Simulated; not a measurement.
# InP: under pressure

The task, for InP: put it under pressure.

Computed with an electronic-structure code (DFT LDA, scalar-relativistic, plane waves, PAW, unless a step's input says otherwise).

5 further runs of the same task are left out: 5 set aside as unsound or not needed.

### Step 1. The system as given

Symmetry: Fm-3m, No. 225, cubic system. Conventional cell: a = 5.419 Å, b = 5.419 Å, c = 5.419 Å, α = 90.00°, β = 90.00°, γ = 90.00°. In (site symmetry m-3m) has 6 P at 2.71 Å as nearest neighbours. P (site symmetry m-3m) has 6 In at 2.71 Å as nearest neighbours.

Structure file:

```
CELL_PARAMETERS angstrom
0.00000 2.70963 2.70963
2.70963 0.00000 2.70963
2.70963 2.70963 0.00000
ATOMIC_POSITIONS crystal
In 0.00000 0.00000 0.00000
P 0.50000 0.50000 0.50000
```

This cell was relaxed beforehand with the same method: volume 19.89 Å³/atom, gap on the mesh none (metal).

### Step 2. Relaxing at 6 GPa

What is minimised here is the enthalpy; the energy can go up as the cell is squeezed.

Contents of input.yaml:

```yaml
crystal:
  lattice:
    - [0.0, 2.7096323612, 2.7096323612]
    - [2.7096323612, 0.0, 2.7096323612]
    - [2.7096323612, 2.7096323612, 0.0]
  atoms:
    - { symbol: In, position: [0.0, 0.0, 0.0] }
    - { symbol: P, position: [0.5, 0.5, 0.5] }
basis:
  ecutwfc: 420
kpoints:
  mp_grid: { grid: [14, 14, 14] }
hamiltonian:
  xc: lda
scf:
  occupations: { method: fermi_dirac, width: 0.15 }
output:
  forces: true
  stress: true
  eigenvalues: true
relax:
  adjacent_minimum: "off"
  f_tol: 0.001
  max_steps: 60
  cell: { stress_tol: 0.02, p_target: 6.0 }
```

Command:

```bash
$ dft run input.yaml --threads 1 --pin off --max-ram 3072MiB --backend cpu --events-out ev --progress --plain --runs-dir out
```

The log of the run:

```text
Warning: RAYON_NUM_THREADS=1 ignored (pool sized by the plan → 1); use --threads N
Engine: dft, x86_64-unknown-linux-gnu
Pseudopotentials: kind: paw
Pseudopotential: In, paw, valence charge 13, recommended cutoff 420 eV (normal), In.paw
Pseudopotential: P, paw, valence charge 5, recommended cutoff 420 eV (normal), P.paw
Functional definition: SPW92
  exchange = slater_x
  correlation = pw_c
Crystal: 2 atoms, lattice volume = 39.789 Å³
Basis set: ecut = 420 eV, 749 PW (Γ)
Bands: 13, of which v1, the nominal top of the filled ones, is band 9 counted from 1 (8 counted from 0)
Symmetry: 48 space group operations
Space group: Fm-3m (ITA 225), of the structure as read, at distance tolerance 3.4e-5 Å
k-points: 104 of 2744
Non-local potential: In, projectors of the file, l = 0: 2, l = 1: 2, l = 2: 2, l = 3: 2
Non-local potential: P, projectors of the file, l = 0: 2, l = 1: 2, l = 2: 2
PAW form: soft (Blöchl's): semilocal exchange-correlation on the pseudo side does not see the compensation charge
PAW frozen core: In, regenerated for the run's functional, and the local potential with it (the file was generated under x = pbe(κ = 0.804, μ = 0.2195149727645171), c = pbe(β = 0.06672455060314922))
PAW frozen core: P, regenerated for the run's functional, and the local potential with it (the file was generated under x = pbe(κ = 0.804, μ = 0.2195149727645171), c = pbe(β = 0.06672455060314922))
PAW one-centre angular grid: In, 590 points (default); XC on 64 Gauss nodes
PAW one-centre angular grid: P, 110 points (default); XC on 64 Gauss nodes
Initial density: superposition of atomic densities (neutral atoms: chi_scale 0, normalization atom), corrected by the library's trained network
Initial wavefunctions: pseudopotential atomic-orbital guess
Functional: x = slater, c = lda
SCF iter   1: F=—  HF=-6183.248993 eV  |F-HF|=—  |Δ(HF+E_count)|=         —  Δρ=9.64e-3  dr2=3.52e-2  ethr=1.77e-3  ⟨swp⟩=5.7  Hψ=8384  notcnv=0
preconditioner: auto → Kerker (q_TF=auto, 2.390 Å⁻¹)  [metal: Δε(μ)=0.029 eV  Ē_g=14.944 eV  σ=0.150 eV  W_gap=0.05  n_scr=14 (ndim 8)  ℏωp=25.0 eV  f_vac=0.000  D(μ)=0.92/eV (n_scr^D=8)]
SCF iter   2: F=—  HF=-6183.239466 eV  |F-HF|=—  |Δ(HF+E_count)|=   9.53e-3  Δρ=5.53e-3  dr2=1.13e-2  ethr=1.96e-4  ⟨swp⟩=1.2  Hψ=2210  notcnv=0
SCF iter   3: F=—  HF=-6183.235911 eV  |F-HF|=—  |Δ(HF+E_count)|=   3.55e-3  Δρ=1.30e-3  dr2=4.46e-4  ethr=6.28e-5  ⟨swp⟩=2.9  Hψ=2445  notcnv=0
SCF iter   4: F=—  HF=-6183.235765 eV  |F-HF|=—  |Δ(HF+E_count)|=   1.47e-4  Δρ=2.67e-4  dr2=2.46e-5  ethr=2.48e-6  ⟨swp⟩=2.0  Hψ=2248  notcnv=0
SCF iter   5: F=—  HF=-6183.235759 eV  |F-HF|=—  |Δ(HF+E_count)|=   5.43e-6  Δρ=5.56e-5  dr2=8.45e-7  ethr=1.37e-7  ⟨swp⟩=2.6  Hψ=2376  notcnv=0
SCF iter   6: F=-6183.235759 eV  HF=-6183.235759 eV  |F-HF|=9.49e-10  |Δ(HF+E_count)|=   1.93e-7  Δρ=1.15e-5  dr2=3.39e-8  ethr=5.56e-10  ⟨swp⟩=7.7  Hψ=7131  notcnv=0
SCF 1 converged in 6 iterations: F = -6183.235759 eV  dr2 = 3.39e-8
relax step   1: F+E_penalty+E_count = -6183.23575933 eV  Δ(F+E_penalty+E_count) = +0.000e0 eV  max|allowed force component| = 7.889e-31 eV/Å  Δτ_max = 0.0000 Å  P = -0.000 GPa  Ω = 39.789 Å³  (6 SCF iters, dr2 threshold 1.00e-7 eV, accepted)
Crystal: 2 atoms, lattice volume = 35.721 Å³
Basis set: ecut = 420 eV, 725 PW (Γ)
Initial density: handed on by an earlier stage of this run
Initial wavefunctions: those handed on with the density
iter 1 solved again at ethr=1.26e-4 eV; its pass at ethr=3.10e-3 eV (dr2=2.27e-2 eV) is discarded
SCF iter   1: F=—  HF=-6183.102834 eV  |F-HF|=—  |Δ(HF+E_count)|=         —  Δρ=6.01e-3  dr2=2.25e-2  ethr=1.26e-4  ⟨swp⟩=1.8  Hψ=10340  notcnv=0
preconditioner: auto → Kerker (q_TF=auto, 2.434 Å⁻¹)  [metal: Δε(μ)=0.031 eV  Ē_g=15.424 eV  σ=0.150 eV  W_gap=0.05  n_scr=14 (ndim 8)  ℏωp=26.4 eV  f_vac=0.000  D(μ)=0.82/eV (n_scr^D=0)]
SCF iter   2: F=—  HF=-6183.096744 eV  |F-HF|=—  |Δ(HF+E_count)|=   6.09e-3  Δρ=3.18e-3  dr2=5.85e-3  ethr=1.25e-4  ⟨swp⟩=1.1  Hψ=1362  notcnv=0
SCF iter   3: F=—  HF=-6183.095031 eV  |F-HF|=—  |Δ(HF+E_count)|=   1.71e-3  Δρ=5.89e-4  dr2=1.15e-4  ethr=3.25e-5  ⟨swp⟩=2.0  Hψ=1721  notcnv=0
SCF iter   4: F=—  HF=-6183.095022 eV  |F-HF|=—  |Δ(HF+E_count)|=   8.61e-6  Δρ=1.45e-4  dr2=7.91e-6  ethr=6.41e-7  ⟨swp⟩=2.4  Hψ=2124  notcnv=0
SCF iter   5: F=—  HF=-6183.095023 eV  |F-HF|=—  |Δ(HF+E_count)|=   7.28e-7  Δρ=3.74e-5  dr2=6.18e-7  ethr=4.39e-8  ⟨swp⟩=2.1  Hψ=2308  notcnv=0
SCF iter   6: F=-6183.095023 eV  HF=-6183.095023 eV  |F-HF|=3.94e-9  |Δ(HF+E_count)|=   2.28e-8  Δρ=6.35e-6  dr2=1.21e-8  ethr=1.11e-9  ⟨swp⟩=7.0  Hψ=6770  notcnv=0
SCF 2 converged in 6 iterations: F = -6183.095023 eV  dr2 = 1.21e-8
relax step   2: F+E_penalty+E_count = -6183.09502280 eV  Δ(F+E_penalty+E_count) = +1.407e-1 eV  max|allowed force component| = 1.282e-30 eV/Å  Δτ_max = 0.0000 Å  P = +12.385 GPa  Ω = 35.721 Å³  energy of the carried Pulay correction = +1.135e-3 eV  (6 SCF iters, dr2 threshold 2.00e-7 eV, accepted)
Crystal: 2 atoms, lattice volume = 37.708 Å³
iter 1 solved again at ethr=3.94e-5 eV; its pass at ethr=3.10e-3 eV (dr2=7.10e-3 eV) is discarded
SCF iter   1: F=—  HF=-6183.205265 eV  |F-HF|=—  |Δ(HF+E_count)|=         —  Δρ=3.22e-3  dr2=7.13e-3  ethr=3.94e-5  ⟨swp⟩=2.0  Hψ=10063  notcnv=0
preconditioner: auto → Kerker (q_TF=auto, 2.412 Å⁻¹)  [metal: Δε(μ)=0.012 eV  Ē_g=15.250 eV  σ=0.150 eV  W_gap=0.02  n_scr=14 (ndim 8)  ℏωp=25.7 eV  f_vac=0.000  D(μ)=0.87/eV (n_scr^D=0)]
SCF iter   2: F=—  HF=-6183.203385 eV  |F-HF|=—  |Δ(HF+E_count)|=   1.88e-3  Δρ=1.69e-3  dr2=1.81e-3  ethr=3.94e-5  ⟨swp⟩=1.1  Hψ=1373  notcnv=0
SCF iter   3: F=—  HF=-6183.202865 eV  |F-HF|=—  |Δ(HF+E_count)|=   5.21e-4  Δρ=3.28e-4  dr2=3.94e-5  ethr=1.01e-5  ⟨swp⟩=2.0  Hψ=1710  notcnv=0
SCF iter   4: F=—  HF=-6183.202862 eV  |F-HF|=—  |Δ(HF+E_count)|=   2.54e-6  Δρ=8.37e-5  dr2=2.77e-6  ethr=2.19e-7  ⟨swp⟩=2.5  Hψ=2331  notcnv=0
SCF iter   5: F=—  HF=-6183.202863 eV  |F-HF|=—  |Δ(HF+E_count)|=   2.92e-7  Δρ=2.17e-5  dr2=2.38e-7  ethr=1.54e-8  ⟨swp⟩=2.1  Hψ=2302  notcnv=0
SCF iter   6: F=-6183.202863 eV  HF=-6183.202863 eV  |F-HF|=1.59e-9  |Δ(HF+E_count)|=  9.29e-10  Δρ=4.08e-6  dr2=5.11e-9  ethr=1.11e-9  ⟨swp⟩=6.4  Hψ=6248  notcnv=0
SCF 3 converged in 6 iterations: F = -6183.202863 eV  dr2 = 5.11e-9
relax step   3: F+E_penalty+E_count = -6183.20286251 eV  Δ(F+E_penalty+E_count) = -1.078e-1 eV  max|allowed force component| = 2.104e-30 eV/Å  Δτ_max = 0.0000 Å  P = +5.426 GPa  Ω = 37.708 Å³  energy of the carried Pulay correction = +5.658e-4 eV  (6 SCF iters, dr2 threshold 2.00e-7 eV, accepted)
Crystal: 2 atoms, lattice volume = 37.536 Å³
iter 1 solved again at ethr=2.21e-7 eV; its pass at ethr=3.10e-3 eV (dr2=3.98e-5 eV) is discarded
SCF iter   1: F=—  HF=-6183.196813 eV  |F-HF|=—  |Δ(HF+E_count)|=         —  Δρ=2.60e-4  dr2=4.58e-5  ethr=2.21e-7  ⟨swp⟩=2.9  Hψ=9348  notcnv=0
preconditioner: auto → Kerker (q_TF=auto, 2.414 Å⁻¹)  [metal: Δε(μ)=0.009 eV  Ē_g=15.233 eV  σ=0.150 eV  W_gap=0.02  n_scr=14 (ndim 8)  ℏωp=25.7 eV  f_vac=0.000  D(μ)=0.86/eV (n_scr^D=0)]
SCF iter   2: F=—  HF=-6183.196801 eV  |F-HF|=—  |Δ(HF+E_count)|=   1.21e-5  Δρ=1.36e-4  dr2=1.17e-5  ethr=2.21e-7  ⟨swp⟩=1.3  Hψ=1454  notcnv=0
SCF iter   3: F=—  HF=-6183.196798 eV  |F-HF|=—  |Δ(HF+E_count)|=   3.35e-6  Δρ=2.58e-5  dr2=2.42e-7  ethr=6.48e-8  ⟨swp⟩=2.0  Hψ=1675  notcnv=0
SCF iter   4: F=-6183.196798 eV  HF=-6183.196798 eV  |F-HF|=4.50e-10  |Δ(HF+E_count)|=   1.21e-8  Δρ=5.88e-6  dr2=1.41e-8  ethr=1.11e-9  ⟨swp⟩=6.5  Hψ=6537  notcnv=0
SCF 4 converged in 4 iterations: F = -6183.196798 eV  dr2 = 1.41e-8
relax step   4: F+E_penalty+E_count = -6183.19679794 eV  Δ(F+E_penalty+E_count) = +6.065e-3 eV  max|allowed force component| = 3.484e-30 eV/Å  Δτ_max = 0.0000 Å  P = +5.953 GPa  Ω = 37.536 Å³  energy of the carried Pulay correction = +6.139e-4 eV  (4 SCF iters, dr2 threshold 2.00e-7 eV, accepted)
Crystal: 2 atoms, lattice volume = 37.521 Å³
iter 1 solved again at ethr=1.92e-9 eV; its pass at ethr=3.10e-3 eV (dr2=3.45e-7 eV) is discarded
SCF iter   1: F=—  HF=-6183.196248 eV  |F-HF|=—  |Δ(HF+E_count)|=         —  Δρ=2.46e-5  dr2=3.85e-7  ethr=1.92e-9  ⟨swp⟩=2.9  Hψ=9349  notcnv=0
preconditioner: auto → Kerker (q_TF=auto, 2.414 Å⁻¹)  [metal: Δε(μ)=0.009 eV  Ē_g=15.238 eV  σ=0.150 eV  W_gap=0.02  n_scr=14 (ndim 8)  ℏωp=25.7 eV  f_vac=0.000  D(μ)=0.86/eV (n_scr^D=0)]
SCF iter   2: F=—  HF=-6183.196248 eV  |F-HF|=—  |Δ(HF+E_count)|=   8.79e-8  Δρ=1.39e-5  dr2=1.12e-7  ethr=1.92e-9  ⟨swp⟩=1.1  Hψ=1362  notcnv=0
SCF iter   3: F=-6183.196248 eV  HF=-6183.196248 eV  |F-HF|=2.64e-10  |Δ(HF+E_count)|=   2.31e-8  Δρ=3.03e-6  dr2=3.45e-9  ethr=3.06e-11  ⟨swp⟩=4.9  Hψ=7000  notcnv=0
SCF 5 converged in 3 iterations: F = -6183.196248 eV  dr2 = 3.45e-9
relax step   5: F+E_penalty+E_count = -6183.19624777 eV  Δ(F+E_penalty+E_count) = +5.502e-4 eV  max|allowed force component| = 5.325e-30 eV/Å  Δτ_max = 0.0000 Å  P = +5.999 GPa  Ω = 37.521 Å³  energy of the carried Pulay correction = +6.181e-4 eV  (3 SCF iters, dr2 threshold 5.50e-9 eV, accepted)
Initial wavefunctions: pseudopotential atomic-orbital guess (no wavefunctions were taken with the density)
iter 1 solved again at ethr=1.85e-6 eV; its pass at ethr=3.10e-3 eV (dr2=3.34e-4 eV) is discarded
SCF iter   1: F=—  HF=-6183.195657 eV  |F-HF|=—  |Δ(HF+E_count)|=         —  Δρ=7.26e-5  dr2=2.90e-7  ethr=1.85e-6  ⟨swp⟩=2.6  Hψ=11699  notcnv=0
eigensolver tolerance schedule: the retry pair's looser diagonalisation over-reported the residual by 1150.74 of it (diagonalisation noise at 2.21 of the residual, at the tolerance the schedule requests for it); recorded, not acted on — ethr = c·dr2/N_el stays at c = 1.0e-1
SCF iter   2: F=—  HF=-6183.195656 eV  |F-HF|=—  |Δ(HF+E_count)|=   1.04e-6  Δρ=3.77e-5  dr2=7.56e-8  ethr=1.61e-9  ⟨swp⟩=2.8  Hψ=2445  notcnv=0
SCF iter   3: F=—  HF=-6183.195656 eV  |F-HF|=—  |Δ(HF+E_count)|=   4.11e-8  Δρ=5.69e-6  dr2=5.64e-9  ethr=4.20e-10  ⟨swp⟩=2.0  Hψ=2029  notcnv=0
SCF iter   4: F=—  HF=-6183.195656 eV  |F-HF|=—  |Δ(HF+E_count)|=  9.33e-10  Δρ=1.40e-6  dr2=3.03e-10  ethr=3.13e-11  ⟨swp⟩=2.0  Hψ=2261  notcnv=0
SCF iter   5: F=—  HF=-6183.195656 eV  |F-HF|=—  |Δ(HF+E_count)|=  1.40e-10  Δρ=2.75e-7  dr2=1.10e-11  ethr=1.68e-12  ⟨swp⟩=2.1  Hψ=2196  notcnv=0
SCF iter   6: F=-6183.195656 eV  HF=-6183.195656 eV  |F-HF|=0.00e0  |Δ(HF+E_count)|=  9.09e-13  Δρ=5.25e-8  dr2=4.86e-13  ethr=1.00e-12  ⟨swp⟩=7.5  Hψ=6693  notcnv=0
SCF 6 converged in 6 iterations: F = -6183.195656 eV  dr2 = 4.86e-13
relax step   6: F+E_penalty+E_count = -6183.19565562 eV  Δ(F+E_penalty+E_count) = +5.921e-4 eV  max|allowed force component| = 2.367e-30 eV/Å  Δτ_max = 0.0000 Å  P = +5.996 GPa  Ω = 37.521 Å³  stress off target by 4.38e-3 GPa  SCF on the basis re-selected at this cell (its energy is not comparable with the rows above)  (6 SCF iters)
basis re-selected at this cell: Δ(F+E_penalty+E_count) = +5.921e-4 eV, ΔP = -0.004 GPa vs the last step (what re-selecting the basis moved, of the pressure what is left beyond the Pulay correction that the steps carried, after the strain that the cell walked since its last selection, with what the two solves' SCF thresholds leave and, on support functions, any second-order correction that the steps lacked; it is no measure of the basis error at this ecutwfc). This SCF's stress stands 4.38e-3 GPa from its target on what of the cell is left free (relax.cell.stress_tol is 2.00e-2 GPa) and its largest allowed force component is 2.37e-30 eV/Å (relax.f_tol is 1.00e-3 eV/Å): within both
SCF converged after 6 iterations
Free energy (F): -6183.195656 eV
Harris-Foulkes:  -6183.195656 eV  (|F-HF|=0.00e0)
Internal energy: -6183.132914 eV  (E = F + TS)
E sigma→0 (E₀):  -6183.164285 eV
Entropy (-TS):   -0.062742 eV (-31.371 meV/atom)
Fermi energy:    10.829808 eV
--- Per-component energies (eV) ---
  E_band       = 10.953079
  E_kinetic    = 317.211341
  E_local      = -1119.425770  (includes V_loc(G=0)·N_el)
  E_nonlocal   = 406.311016
  E_hartree    = 441.621612
  E_xc         = -276.153555
  E_vxc        = -163.875706  (∫ρ·V_xc dr)
  E_paw        = -4556.124882  (= ΣΔE_a)
  E_vpaw       = -312.511043  (= ΣTr[D̂ρ^β])
  E_aug_tail   = 0.000027  (compensation charges beyond the density's cutoff)
  E_ewald      = -1396.974590
  E_core_change = 0.401888  (= ΣΔE_core)
  E_smearing   = -0.062742  (= −TS)
  E_closure    = 0.000000  (closes the sum)
  Σ components = -6183.195656   (vs F -6183.195656, Δ=0.00e0)
--- Forces (eV/Å), atoms counted from 1 ---
  atom   1  In     0.00000000    -0.00000000     0.00000000
  atom   2  P      0.00000000    -0.00000000    -0.00000000
  max |Σ_I F_I| component: 4.73e-30 eV/Å
--- Stress (GPa, compression-positive) ---
        5.995619      -0.000000      -0.000000
       -0.000000       5.995619      -0.000000
       -0.000000      -0.000000       5.995619
  P = ⅓ Tr σ = 5.9956 GPa (59.956 kbar)
--- Band table (eV; the first three rows and the last of 104) ---
  k-point 0: bands = ["-3.5462", "-3.5462", "-3.5137", "-3.5137", "-3.5137", "-2.2096", "10.4208", "10.4208", "10.4208", "12.1964", "17.9313", "17.9313", "17.9313"]
  k-point 1: bands = ["-3.5498", "-3.5498", "-3.5143", "-3.5088", "-3.5088", "-2.1362", "9.7050", "10.4357", "10.4357", "12.7942", "17.4613", "17.9176", "17.9176"]
  k-point 2: bands = ["-3.5623", "-3.5623", "-3.5170", "-3.4926", "-3.4926", "-1.9170", "8.4610", "10.4829", "10.4829", "13.6080", "16.8537", "17.3704", "17.3704"]
  k-point 103: bands = ["-3.9184", "-3.5507", "-3.5102", "-3.4520", "-3.3397", "1.9216", "5.6206", "5.9537", "6.5802", "13.1354", "16.1011", "16.8816", "18.3296"]
--- Relaxed structure (5 steps of the walk, 5 accepted, 1 SCFs on fresh bases) ---
  F+E_penalty+E_count = -6183.19565562 eV   max|allowed force component| = 2.367e-30 eV/Å   (the final SCF, on the basis selected at the relaxed cell)
  cell:  # Å, volume = 37.5213 Å³
    - [-2.4680708418050394e-35, 2.6571501734787226, 2.6571501734787226]
    - [2.6571501734787226, -2.5078784090695756e-35, 2.6571501734787226]
    - [2.6571501734787226, 2.6571501734787226, 4.844584190651509e-34]
  atoms:
    - { symbol: In, position: [1.1105807493278556e-35, -5.9230973297476104e-36, -1.0365420327059388e-35] }
    - { symbol: P, position: [0.5, 0.5, 0.5] }
```

Wall time 17 s (1 thread of AMD EPYC 7R13 (Zen 3), shared host); peak memory 0.41 GiB.

Relaxation path:

| step | energy from step 1 (eV/cell) | largest force component (eV/Å) | pressure (GPa) | volume (Å³) |
| --- | --- | --- | --- | --- |
| 1 | 0.0000 | 0.0000 | 0.00 | 39.79 |
| 2 | 0.1407 | 0.0000 | 12.38 | 35.72 |
| 3 | 0.0329 | 0.0000 | 5.43 | 37.71 |
| 4 | 0.0390 | 0.0000 | 5.95 | 37.54 |
| 5 | 0.0395 | 0.0000 | 6.00 | 37.52 |
| 6 | 0.0401 | 0.0000 | 6.00 | 37.52 |

Step 1 is the start. Step 6 repeats the geometry before it on a plane-wave basis chosen anew for that cell, so its energy need not be comparable with the rows above.

Lengths and angles in the start's conventional setting:

«Before» is this run's own start.

|  | before | after | change |
| --- | --- | --- | --- |
| a (Å) | 5.419 | 5.314 | -1.9 % |
| b (Å) | 5.419 | 5.314 | -1.9 % |
| c (Å) | 5.419 | 5.314 | -1.9 % |
| volume (Å³/atom) | 19.89 | 18.76 | -5.7 % |
| shortest distance (Å) | 2.710 | 2.657 | -1.9 % |
| space group (0.01 Å) | Fm-3m | Fm-3m | same |

The run keeps the 48 symmetry operations of the start, so it could not have lowered the symmetry.

(Continued in part 2 of 2.)
